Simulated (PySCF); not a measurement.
# ZnSi (triplet): changing the method

Aim: see what other levels and later steps give for ZnSi (triplet).

The runs use PySCF 2.14.0; method and basis as typed in the scripts.

1 further run of the same task is left out (it didn't finish).

### Step 1. The starting structure

ZnSi (triplet): 2 atoms, charge 0, spin multiplicity 3.

Bond lengths: Zn1–Si2 2.075 Å.

### Step 2. The run that the others are compared with

input.py reads:

```python
from pyscf import gto, scf, mp

mol = gto.M(
    atom='Zn 0 0 0; Si 0 0 2.075',
    basis='x2c-svpall',
    charge=0,
    spin=2,
    verbose=4,
)
mf = scf.UHF(mol)
mf = mf.sfx2c1e()
mf = mf.density_fit(auxbasis='def2-universal-jkfit')
mf.kernel()
mp.MP2(mf).kernel()
mf.dip_moment()
print('orbital energies (hartree):', [e[max(0, n-3):n+3].round(4) for e, n in zip(mf.mo_energy, mol.nelec)])
```

Run with:

```
python input.py
```

The log of the run:

```text
PySCF version 2.14.0

[INPUT] verbose = 4
[INPUT] num. atoms = 2
[INPUT] num. electrons = 44
[INPUT] charge = 0
[INPUT] spin (= nelec alpha-beta = 2S) = 2
[INPUT] symmetry False subgroup None
[INPUT] Mole.unit = angstrom
[INPUT] Symbol           X                Y                Z      unit          X                Y                Z       unit  Magmom
[INPUT]  1 Zn     0.000000000000   0.000000000000   0.000000000000 AA    0.000000000000   0.000000000000   0.000000000000 Bohr   0.0
[INPUT]  2 Si     0.000000000000   0.000000000000   2.075000000000 AA    0.000000000000   0.000000000000   3.921181708473 Bohr   0.0

nuclear repulsion = 107.110567993446
number of shells = 7
number of NR pGTOs = 114
number of NR cGTOs = 54
basis = x2c-svpall
ecp = {}

******** <class 'pyscf.df.df_jk.DFsfX2C1eUHF'> ********
method = DFsfX2C1eUHF
initial guess = minao
damping factor = 0
level_shift factor = 0
DIIS = <class 'pyscf.scf.diis.CDIIS'>
diis_start_cycle = 1
diis_space = 8
diis_damp = 0
SCF conv_tol = 1e-09
SCF conv_tol_grad = None
SCF max_cycles = 50
direct_scf = False
number electrons alpha = 23  beta = 21

******** <class 'pyscf.x2c.sfx2c1e.SpinFreeX2CHelper'> ********
approx = 1e
xuncontract = 1
Set gradient conv threshold to 3.16228e-05
******** <class 'pyscf.df.df.DF'> ********
auxbasis = def2-universal-jkfit
init E= -2083.47386317136
[... the frontier-level lines of each cycle are left out ...]

cycle= 1 E= -2083.25142334163  delta_E= 0.222  |g|= 0.168  |ddm|= 1.19
cycle= 2 E= -2083.26466333371  delta_E= -0.0132  |g|= 0.13  |ddm|= 0.377
cycle= 3 E= -2083.26952781248  delta_E= -0.00486  |g|= 0.0212  |ddm|= 0.0955
cycle= 4 E= -2083.27042783309  delta_E= -0.0009  |g|= 0.00911  |ddm|= 0.0732
cycle= 5 E= -2083.27076910121  delta_E= -0.000341  |g|= 0.00722  |ddm|= 0.0343
cycle= 6 E= -2083.27106561559  delta_E= -0.000297  |g|= 0.00719  |ddm|= 0.0314
cycle= 7 E= -2083.27119465068  delta_E= -0.000129  |g|= 0.00732  |ddm|= 0.0141
cycle= 8 E= -2083.2702474156  delta_E= 0.000947  |g|= 0.00537  |ddm|= 0.13
cycle= 9 E= -2083.26952841844  delta_E= 0.000719  |g|= 0.00288  |ddm|= 0.212
cycle= 10 E= -2083.26949658243  delta_E= 3.18e-05  |g|= 0.00204  |ddm|= 0.0312
cycle= 11 E= -2083.26948033022  delta_E= 1.63e-05  |g|= 0.000667  |ddm|= 0.0486
cycle= 12 E= -2083.26948068833  delta_E= -3.58e-07  |g|= 0.000222  |ddm|= 0.0055
cycle= 13 E= -2083.26948072111  delta_E= -3.28e-08  |g|= 4.59e-05  |ddm|= 0.00172
cycle= 14 E= -2083.2694807176  delta_E= 3.5e-09  |g|= 1.27e-05  |ddm|= 0.000671
cycle= 15 E= -2083.2694807175  delta_E= 1.06e-10  |g|= 6.2e-06  |ddm|= 0.000165
Extra cycle  E= -2083.26948071757  delta_E= -7.73e-11  |g|= 3.8e-06  |ddm|= 2.24e-05
converged SCF energy = -2083.26948071757  <S^2> = 2.0692739  2S+1 = 3.0458325

******** <class 'pyscf.mp.dfump2.DFUMP2'> ********
nocc = (np.int64(23), np.int64(21)), nmo = (54, 54)
E(DFUMP2) = -2083.72492436701  E_corr = -0.455443649442051
E(SCS-DFUMP2) = -2083.68007938108  E_corr = -0.410598663503132
E_corr(same-spin) = -0.15684659518538
E_corr(oppo-spin) = -0.298597054256671
Dipole moment(X, Y, Z, Debye):  0.00000,  0.00000, -3.51324
orbital energies (hartree): [array([-0.3157, -0.2837, -0.2837,  0.0033,  0.1667,  0.1667]), array([-0.8152, -0.5108, -0.2952,  0.0141,  0.0644,  0.0644])]
```

It took 1.7 s on 1 thread, shared host.

In short: E(SCF) = -2083.269481 Eh, 15 cycles, E(MP2) − E(SCF) = -0.45544 Eh, ⟨S²⟩ = 2.069, μ = 3.51 D (of the SCF density).

The bond length is a typed value, not an optimised one. The triplet is typed in the script; nothing here shows that it is the ground state.

### Step 3. SCF alone

Run 1 changes step after the SCF: mp2 → none.

input.py, as its differences from that of step 2:

```diff
@@ -1,2 +1,2 @@
-from pyscf import gto, scf, mp
+from pyscf import gto, scf
 
@@ -13,3 +13,2 @@
 mf.kernel()
-mp.MP2(mf).kernel()
 mf.dip_moment()
```

Run with:

```
python input.py
```

The log of the run:

```text
[... 41 set-up lines left out, the same as in an earlier log ...]
init E= -2083.47386317136
[... the frontier-level lines of each cycle are left out ...]

cycle= 1 E= -2083.25142334163  delta_E= 0.222  |g|= 0.168  |ddm|= 1.19
cycle= 2 E= -2083.26466333371  delta_E= -0.0132  |g|= 0.13  |ddm|= 0.377
cycle= 3 E= -2083.26952781248  delta_E= -0.00486  |g|= 0.0212  |ddm|= 0.0955
cycle= 4 E= -2083.27042783309  delta_E= -0.0009  |g|= 0.00911  |ddm|= 0.0732
cycle= 5 E= -2083.27076910121  delta_E= -0.000341  |g|= 0.00722  |ddm|= 0.0343
cycle= 6 E= -2083.27106561559  delta_E= -0.000297  |g|= 0.00719  |ddm|= 0.0314
cycle= 7 E= -2083.27119465068  delta_E= -0.000129  |g|= 0.00732  |ddm|= 0.0141
cycle= 8 E= -2083.2702474156  delta_E= 0.000947  |g|= 0.00537  |ddm|= 0.13
cycle= 9 E= -2083.26952841844  delta_E= 0.000719  |g|= 0.00288  |ddm|= 0.212
cycle= 10 E= -2083.26949658243  delta_E= 3.18e-05  |g|= 0.00204  |ddm|= 0.0312
cycle= 11 E= -2083.26948033022  delta_E= 1.63e-05  |g|= 0.000667  |ddm|= 0.0486
cycle= 12 E= -2083.26948068833  delta_E= -3.58e-07  |g|= 0.000222  |ddm|= 0.0055
cycle= 13 E= -2083.26948072111  delta_E= -3.28e-08  |g|= 4.59e-05  |ddm|= 0.00172
cycle= 14 E= -2083.2694807176  delta_E= 3.5e-09  |g|= 1.27e-05  |ddm|= 0.000671
cycle= 15 E= -2083.2694807175  delta_E= 1.06e-10  |g|= 6.2e-06  |ddm|= 0.000165
Extra cycle  E= -2083.26948071757  delta_E= -7.73e-11  |g|= 3.8e-06  |ddm|= 2.24e-05
converged SCF energy = -2083.26948071757  <S^2> = 2.0692739  2S+1 = 3.0458325
Dipole moment(X, Y, Z, Debye):  0.00000,  0.00000, -3.51324
orbital energies (hartree): [array([-0.3157, -0.2837, -0.2837,  0.0033,  0.1667,  0.1667]), array([-0.8152, -0.5108, -0.2952,  0.0141,  0.0644,  0.0644])]
```

Run time: 1.6 s. Hardware: 1 thread, shared host.

This run: E(SCF) = -2083.269481 Eh (no change), 15 cycles, ⟨S²⟩ = 2.069, μ = 3.51 D.

### Step 4. Stability test

Run 2 changes step after the SCF: mp2 → stability.

input.py, as its differences from that of step 2:

```diff
@@ -1,2 +1,2 @@
-from pyscf import gto, scf, mp
+from pyscf import gto, scf
 
@@ -13,3 +13,3 @@
 mf.kernel()
-mp.MP2(mf).kernel()
+mf.stability(internal=True, external=True)
 mf.dip_moment()
```

Run with:

```
python input.py
```

The log of the run:

```text
[... 41 set-up lines left out, the same as in an earlier log ...]
init E= -2083.47386317136
[... the frontier-level lines of each cycle are left out ...]

cycle= 1 E= -2083.25142334163  delta_E= 0.222  |g|= 0.168  |ddm|= 1.19
cycle= 2 E= -2083.26466333371  delta_E= -0.0132  |g|= 0.13  |ddm|= 0.377
cycle= 3 E= -2083.26952781248  delta_E= -0.00486  |g|= 0.0212  |ddm|= 0.0955
cycle= 4 E= -2083.27042783309  delta_E= -0.0009  |g|= 0.00911  |ddm|= 0.0732
cycle= 5 E= -2083.27076910121  delta_E= -0.000341  |g|= 0.00722  |ddm|= 0.0343
cycle= 6 E= -2083.27106561559  delta_E= -0.000297  |g|= 0.00719  |ddm|= 0.0314
cycle= 7 E= -2083.27119465068  delta_E= -0.000129  |g|= 0.00732  |ddm|= 0.0141
cycle= 8 E= -2083.2702474156  delta_E= 0.000947  |g|= 0.00537  |ddm|= 0.13
cycle= 9 E= -2083.26952841844  delta_E= 0.000719  |g|= 0.00288  |ddm|= 0.212
cycle= 10 E= -2083.26949658243  delta_E= 3.18e-05  |g|= 0.00204  |ddm|= 0.0312
cycle= 11 E= -2083.26948033022  delta_E= 1.63e-05  |g|= 0.000667  |ddm|= 0.0486
cycle= 12 E= -2083.26948068833  delta_E= -3.58e-07  |g|= 0.000222  |ddm|= 0.0055
cycle= 13 E= -2083.26948072111  delta_E= -3.28e-08  |g|= 4.59e-05  |ddm|= 0.00172
cycle= 14 E= -2083.2694807176  delta_E= 3.5e-09  |g|= 1.27e-05  |ddm|= 0.000671
cycle= 15 E= -2083.2694807175  delta_E= 1.06e-10  |g|= 6.2e-06  |ddm|= 0.000165
Extra cycle  E= -2083.26948071757  delta_E= -7.73e-11  |g|= 3.8e-06  |ddm|= 2.24e-05
converged SCF energy = -2083.26948071757  <S^2> = 2.0692739  2S+1 = 3.0458325
uhf_internal: lowest eigs of H = [-0.03465116  0.05898788  0.05899683]
<class 'pyscf.df.df_jk.DFsfX2C1eUHF'> wavefunction has an internal instability
uhf_real2complex: lowest eigs of H = [0.04963554 0.04964113 0.1125448 ]
<class 'pyscf.df.df_jk.DFsfX2C1eUHF'> wavefunction is stable in the real -> complex stability analysis
uhf_external: lowest eigs of H = [-2.91091045e-02  1.63762919e-06  2.65436819e-02]
<class 'pyscf.df.df_jk.DFsfX2C1eUHF'> wavefunction has an UHF/UKS -> GHF/GKS instability
Dipole moment(X, Y, Z, Debye):  0.00000,  0.00000, -3.51324
orbital energies (hartree): [array([-0.3157, -0.2837, -0.2837,  0.0033,  0.1667,  0.1667]), array([-0.8152, -0.5108, -0.2952,  0.0141,  0.0644,  0.0644])]
```

Run time: 8.7 s. Hardware: 1 thread, shared host.

Result: E(SCF) = -2083.269481 Eh (no change), 15 cycles, ⟨S²⟩ = 2.069, μ = 3.51 D, internal unstable; real -> complex stable; UHF/UKS -> GHF/GKS unstable.

A lower solution of the same kind exists, so this energy is an upper bound.

### Step 5. B3lyp (UKS)

Run 3 changes functional: none (Hartree–Fock) → b3lyp; SCF type: UHF → UKS; step after the SCF: mp2 → analyze.

input.py reads:

```python
from pyscf import gto, dft

mol = gto.M(
    atom='Zn 0 0 0; Si 0 0 2.075',
    basis='x2c-svpall',
    charge=0,
    spin=2,
    verbose=4,
)
mf = dft.UKS(mol, xc='b3lyp')
mf = mf.sfx2c1e()
mf = mf.density_fit(auxbasis='def2-universal-jkfit')
mf.kernel()
mf.analyze()
print('orbital energies (hartree):', [e[max(0, n-3):n+3].round(4) for e, n in zip(mf.mo_energy, mol.nelec)])
```

Run with:

```
python input.py
```

The log of the run:

```text
[... 20 set-up lines left out, the same as in an earlier log ...]
******** <class 'pyscf.df.df_jk.DFsfX2C1eUKS'> ********
method = DFsfX2C1eUKS
[... 12 set-up lines left out, the same as in an earlier log ...]
XC library pyscf.dft.libxc version 7.0.0
    S. Lehtola, C. Steigemann, M. J.T. Oliveira, and M. A.L. Marques.,  SoftwareX 7, 1–5 (2018)
XC functionals = b3lyp
    P. J. Stephens, F. J. Devlin, C. F. Chabalowski, and M. J. Frisch.,  J. Phys. Chem. 98, 11623 (1994)
radial grids:
    Treutler-Ahlrichs [JCP 102, 346 (1995); DOI:10.1063/1.469408] (M4) radial grids
[... 1 set-up line left out, the same as in an earlier log ...]
becke partition: Becke, JCP 88, 2547 (1988); DOI:10.1063/1.454033
pruning grids: <function nwchem_prune>
grids dens level: 3
symmetrized grids: False
atomic radii adjust function: <function treutler_atomic_radii_adjust>
small_rho_cutoff = 0
[... 5 set-up lines left out, the same as in an earlier log ...]
tot grids = 39824
[... 2 set-up lines left out, the same as in an earlier log ...]
init E= -2085.74591831481
[... the frontier-level lines of each cycle are left out ...]

cycle= 1 E= -2085.45172485814  delta_E= 0.294  |g|= 0.593  |ddm|= 1.25
cycle= 2 E= -2085.22816541495  delta_E= 0.224  |g|= 0.933  |ddm|= 1.32
cycle= 3 E= -2085.54035774744  delta_E= -0.312  |g|= 0.0915  |ddm|= 1.09
cycle= 4 E= -2085.5475482321  delta_E= -0.00719  |g|= 0.0454  |ddm|= 0.323
cycle= 5 E= -2085.54964157204  delta_E= -0.00209  |g|= 0.0047  |ddm|= 0.0903
cycle= 6 E= -2085.54966114792  delta_E= -1.96e-05  |g|= 0.00123  |ddm|= 0.0114
cycle= 7 E= -2085.5496645771  delta_E= -3.43e-06  |g|= 0.000492  |ddm|= 0.0056
cycle= 8 E= -2085.54966568003  delta_E= -1.1e-06  |g|= 0.000204  |ddm|= 0.0032
cycle= 9 E= -2085.54966608226  delta_E= -4.02e-07  |g|= 8.66e-05  |ddm|= 0.00261
cycle= 10 E= -2085.5496661462  delta_E= -6.39e-08  |g|= 3.2e-05  |ddm|= 0.00135
cycle= 11 E= -2085.54966614808  delta_E= -1.88e-09  |g|= 7.91e-06  |ddm|= 0.000179
cycle= 12 E= -2085.54966614818  delta_E= -9.64e-11  |g|= 9.07e-07  |ddm|= 4.22e-05
Extra cycle  E= -2085.54966614818  delta_E= -4.55e-13  |g|= 9.83e-07  |ddm|= 5.68e-06
converged SCF energy = -2085.54966614818  <S^2> = 2.0086223  2S+1 = 3.0057427
**** SCF Summaries ****
Total Energy =                       -2085.549666148175675
Nuclear Repulsion Energy =             107.110567993445784
One-electron Energy =                -3116.621379710206838
Two-electron Energy =                  923.961145568585493
Two-electron Coulomb Energy =         1016.998086969430119
DFT Exchange-Correlation Energy =      -93.036941400844654
**** MO energy ****
                             alpha | beta                alpha | beta
MO #1   energy= -351.418377920163  | -351.418165574637  occ= 1 | 1
MO #2   energy= -66.2507467572148  | -66.2455123120139  occ= 1 | 1
MO #3   energy= -43.2195761891933  | -43.2190558084918  occ= 1 | 1
MO #4   energy= -37.4769471285596  | -37.4763440558809  occ= 1 | 1
MO #5   energy= -37.4755284603668  | -37.4749280355896  occ= 1 | 1
MO #6   energy= -37.4755284603628  | -37.4749280355856  occ= 1 | 1
MO #7   energy= -5.29795526194139  | -5.29226283430898  occ= 1 | 1
MO #8   energy= -5.02514930602102  | -5.02400695726951  occ= 1 | 1
MO #9   energy= -3.63436347408713  | -3.6309211556815   occ= 1 | 1
MO #10  energy= -3.63431217979512  | -3.62359372955671  occ= 1 | 1
MO #11  energy= -3.63431217979043  | -3.62359372955119  occ= 1 | 1
MO #12  energy= -3.30390140889918  | -3.30252743031577  occ= 1 | 1
MO #13  energy= -3.29617934234083  | -3.29489858465837  occ= 1 | 1
MO #14  energy= -3.29617934231685  | -3.29489858463416  occ= 1 | 1
MO #15  energy= -0.550145259008746 | -0.542114235832128 occ= 1 | 1
MO #16  energy= -0.526101825805643 | -0.522417996821891 occ= 1 | 1
MO #17  energy= -0.526101825791673 | -0.522417996807485 occ= 1 | 1
MO #18  energy= -0.515899045865387 | -0.514567273816181 occ= 1 | 1
MO #19  energy= -0.515898564621441 | -0.514566787588435 occ= 1 | 1
MO #20  energy= -0.457641777201064 | -0.411105453765076 occ= 1 | 1
MO #21  energy= -0.265593408290832 | -0.246876203396355 occ= 1 | 1
MO #22  energy= -0.187954895107586 | -0.0893041354448092 occ= 1 | 0
MO #23  energy= -0.187954895097452 | -0.085874842559627 occ= 1 | 0
MO #24  energy= -0.0985213847631101 | -0.0858748425439839 occ= 0 | 0
MO #25  energy= 0.0411697014657159 | 0.0620392594493128 occ= 0 | 0
MO #26  energy= 0.041169701476007  | 0.0620392594582314 occ= 0 | 0
MO #27  energy= 0.0813133911012196 | 0.0875939712332574 occ= 0 | 0
MO #28  energy= 0.160539075048279  | 0.175606480221312  occ= 0 | 0
MO #29  energy= 0.210645367538913  | 0.230624972478202  occ= 0 | 0
MO #30  energy= 0.244066251919882  | 0.261496311200131  occ= 0 | 0
MO #31  energy= 0.244066332650341  | 0.261496328544249  occ= 0 | 0
MO #32  energy= 0.253016051017481  | 0.273432499850705  occ= 0 | 0
MO #33  energy= 0.253016051031615  | 0.273432499864777  occ= 0 | 0
MO #34  energy= 0.293900300763617  | 0.302733731093936  occ= 0 | 0
MO #35  energy= 0.42036945843178   | 0.458065806473555  occ= 0 | 0
MO #36  energy= 0.420369458438225  | 0.458065806477785  occ= 0 | 0
MO #37  energy= 0.483741746253065  | 0.549651953112301  occ= 0 | 0
MO #38  energy= 0.483741816832417  | 0.54965210952195   occ= 0 | 0
MO #39  energy= 0.598117136912196  | 0.613694871039402  occ= 0 | 0
MO #40  energy= 0.637095667410809  | 0.667034839202922  occ= 0 | 0
MO #41  energy= 0.637095667423658  | 0.66703483921596   occ= 0 | 0
MO #42  energy= 0.786996667042803  | 0.803151012818197  occ= 0 | 0
MO #43  energy= 1.5576581495121    | 1.56194053698516   occ= 0 | 0
MO #44  energy= 1.5576585964348    | 1.5619410174777    occ= 0 | 0
MO #45  energy= 1.56639150753736   | 1.57123720690486   occ= 0 | 0
MO #46  energy= 1.56639150754913   | 1.57123720691592   occ= 0 | 0
MO #47  energy= 1.73894590784961   | 1.74283137571156   occ= 0 | 0
MO #48  energy= 6.48357998657244   | 6.48425728220604   occ= 0 | 0
MO #49  energy= 6.483579986579     | 6.4842572822125    occ= 0 | 0
MO #50  energy= 6.48394865334491   | 6.48505789896028   occ= 0 | 0
MO #51  energy= 6.48395392081024   | 6.48506311388951   occ= 0 | 0
MO #52  energy= 6.48915499543621   | 6.48942635063086   occ= 0 | 0
MO #53  energy= 6.48915499544085   | 6.48942635063551   occ= 0 | 0
MO #54  energy= 6.49448181738796   | 6.49489418886346   occ= 0 | 0

To work with the spin densities directly, `use mulliken_meta_spin()` only printing them here.

 ** Mulliken spin pop alpha/beta on meta-lowdin orthogonal AOs **
 ** Mulliken Spin Density (per AO)  **
spin_pop of  0 Zn 1s        0.00000
spin_pop of  0 Zn 2s       -0.00000
spin_pop of  0 Zn 3s        0.00000
spin_pop of  0 Zn 4s       -0.05883
spin_pop of  0 Zn 5s        0.00023
spin_pop of  0 Zn 2px       0.00000
spin_pop of  0 Zn 2py       0.00000
spin_pop of  0 Zn 2pz       0.00000
spin_pop of  0 Zn 3px       0.00000
spin_pop of  0 Zn 3py       0.00000
spin_pop of  0 Zn 3pz      -0.00000
spin_pop of  0 Zn 4px       0.05465
spin_pop of  0 Zn 4py       0.05465
spin_pop of  0 Zn 4pz      -0.00274
spin_pop of  0 Zn 3dxy     -0.00019
spin_pop of  0 Zn 3dyz      0.00472
spin_pop of  0 Zn 3dz^2    -0.00088
spin_pop of  0 Zn 3dxz      0.00472
spin_pop of  0 Zn 3dx2-y2   -0.00019
spin_pop of  0 Zn 4dxy      0.00005
spin_pop of  0 Zn 4dyz      0.00031
spin_pop of  0 Zn 4dz^2    -0.00030
spin_pop of  0 Zn 4dxz      0.00031
spin_pop of  0 Zn 4dx2-y2    0.00005
spin_pop of  0 Zn 5dxy      0.00012
spin_pop of  0 Zn 5dyz      0.00008
spin_pop of  0 Zn 5dz^2    -0.00101
spin_pop of  0 Zn 5dxz      0.00008
spin_pop of  0 Zn 5dx2-y2    0.00012
spin_pop of  0 Zn 4f-3     -0.00000
spin_pop of  0 Zn 4f-2     -0.00000
spin_pop of  0 Zn 4f-1      0.00000
spin_pop of  0 Zn 4f+0     -0.00000
spin_pop of  0 Zn 4f+1      0.00000
spin_pop of  0 Zn 4f+2     -0.00000
spin_pop of  0 Zn 4f+3     -0.00000
spin_pop of  1 Si 1s       -0.00000
spin_pop of  1 Si 2s        0.00000
spin_pop of  1 Si 3s        0.00901
spin_pop of  1 Si 4s       -0.00183
spin_pop of  1 Si 2px       0.00003
spin_pop of  1 Si 2py       0.00003
spin_pop of  1 Si 2pz       0.00000
spin_pop of  1 Si 3px       0.93088
spin_pop of  1 Si 3py       0.93088
spin_pop of  1 Si 3pz       0.05785
spin_pop of  1 Si 4px       0.00369
spin_pop of  1 Si 4py       0.00369
spin_pop of  1 Si 4pz      -0.00027
spin_pop of  1 Si 3dxy      0.00002
spin_pop of  1 Si 3dyz      0.00565
spin_pop of  1 Si 3dz^2    -0.00125
spin_pop of  1 Si 3dxz      0.00565
spin_pop of  1 Si 3dx2-y2    0.00002
 ** Mulliken Spin Density (per atom)  **
spin density of  0 Zn =      0.05596
spin density of  1 Si =      1.94404
 ** Mulliken pop alpha/beta on meta-lowdin orthogonal AOs **
 ** Mulliken pop       alpha | beta **
pop of  0 Zn 1s        1.00000 | 1.00000
pop of  0 Zn 2s        1.00000 | 1.00000
pop of  0 Zn 3s        1.00000 | 1.00000
pop of  0 Zn 4s        0.62958 | 0.68841
pop of  0 Zn 5s        0.00710 | 0.00686
pop of  0 Zn 2px       1.00000 | 1.00000
pop of  0 Zn 2py       1.00000 | 1.00000
pop of  0 Zn 2pz       1.00000 | 1.00000
pop of  0 Zn 3px       1.00000 | 1.00000
pop of  0 Zn 3py       1.00000 | 1.00000
pop of  0 Zn 3pz       0.99999 | 0.99999
pop of  0 Zn 4px       0.05469 | 0.00003
pop of  0 Zn 4py       0.05469 | 0.00003
pop of  0 Zn 4pz       0.00360 | 0.00634
pop of  0 Zn 3dxy      0.99921 | 0.99940
pop of  0 Zn 3dyz      0.99831 | 0.99359
pop of  0 Zn 3dz^2     0.98835 | 0.98922
pop of  0 Zn 3dxz      0.99831 | 0.99359
pop of  0 Zn 3dx2-y2    0.99921 | 0.99940
pop of  0 Zn 4dxy      0.00023 | 0.00017
pop of  0 Zn 4dyz      0.00069 | 0.00038
pop of  0 Zn 4dz^2     0.00078 | 0.00108
pop of  0 Zn 4dxz      0.00069 | 0.00038
pop of  0 Zn 4dx2-y2    0.00023 | 0.00017
pop of  0 Zn 5dxy      0.00052 | 0.00040
pop of  0 Zn 5dyz      0.00048 | 0.00040
pop of  0 Zn 5dz^2     0.00109 | 0.00210
pop of  0 Zn 5dxz      0.00048 | 0.00040
pop of  0 Zn 5dx2-y2    0.00052 | 0.00040
pop of  0 Zn 4f-3      0.00000 | 0.00000
pop of  0 Zn 4f-2      0.00000 | 0.00000
pop of  0 Zn 4f-1      0.00000 | 0.00000
pop of  0 Zn 4f+0      0.00000 | 0.00000
pop of  0 Zn 4f+1      0.00000 | 0.00000
pop of  0 Zn 4f+2      0.00000 | 0.00000
pop of  0 Zn 4f+3      0.00000 | 0.00000
pop of  1 Si 1s        1.00000 | 1.00000
pop of  1 Si 2s        0.99991 | 0.99991
pop of  1 Si 3s        0.98012 | 0.97112
pop of  1 Si 4s        0.00552 | 0.00736
pop of  1 Si 2px       0.99996 | 0.99993
pop of  1 Si 2py       0.99996 | 0.99993
pop of  1 Si 2pz       0.99991 | 0.99991
pop of  1 Si 3px       0.93587 | 0.00500
pop of  1 Si 3py       0.93587 | 0.00500
pop of  1 Si 3pz       0.37738 | 0.31953
pop of  1 Si 4px       0.00379 | 0.00011
pop of  1 Si 4py       0.00379 | 0.00011
pop of  1 Si 4pz       0.00156 | 0.00183
pop of  1 Si 3dxy      0.00005 | 0.00003
pop of  1 Si 3dyz      0.00621 | 0.00056
pop of  1 Si 3dz^2     0.00511 | 0.00636
pop of  1 Si 3dxz      0.00621 | 0.00056
pop of  1 Si 3dx2-y2    0.00005 | 0.00003
In total            23.00000 | 21.00000
 ** Mulliken atomic charges   ( Nelec_alpha | Nelec_beta ) **
charge of  0Zn =      0.57851  (    14.73872     14.68276 )
charge of  1Si =     -0.57851  (     8.26128      6.31724 )
Dipole moment(X, Y, Z, Debye):  0.00000, -0.00000, -2.22194
orbital energies (hartree): [array([-0.2656, -0.188 , -0.188 , -0.0985,  0.0412,  0.0412]), array([-0.5146, -0.4111, -0.2469, -0.0893, -0.0859, -0.0859])]
```

It took 5.1 s on 1 thread, shared host.

This run: E(SCF) = -2085.549666 Eh, 12 cycles, ⟨S²⟩ = 2.009, μ = 2.22 D.

(Part 1 of 3 ends here.)
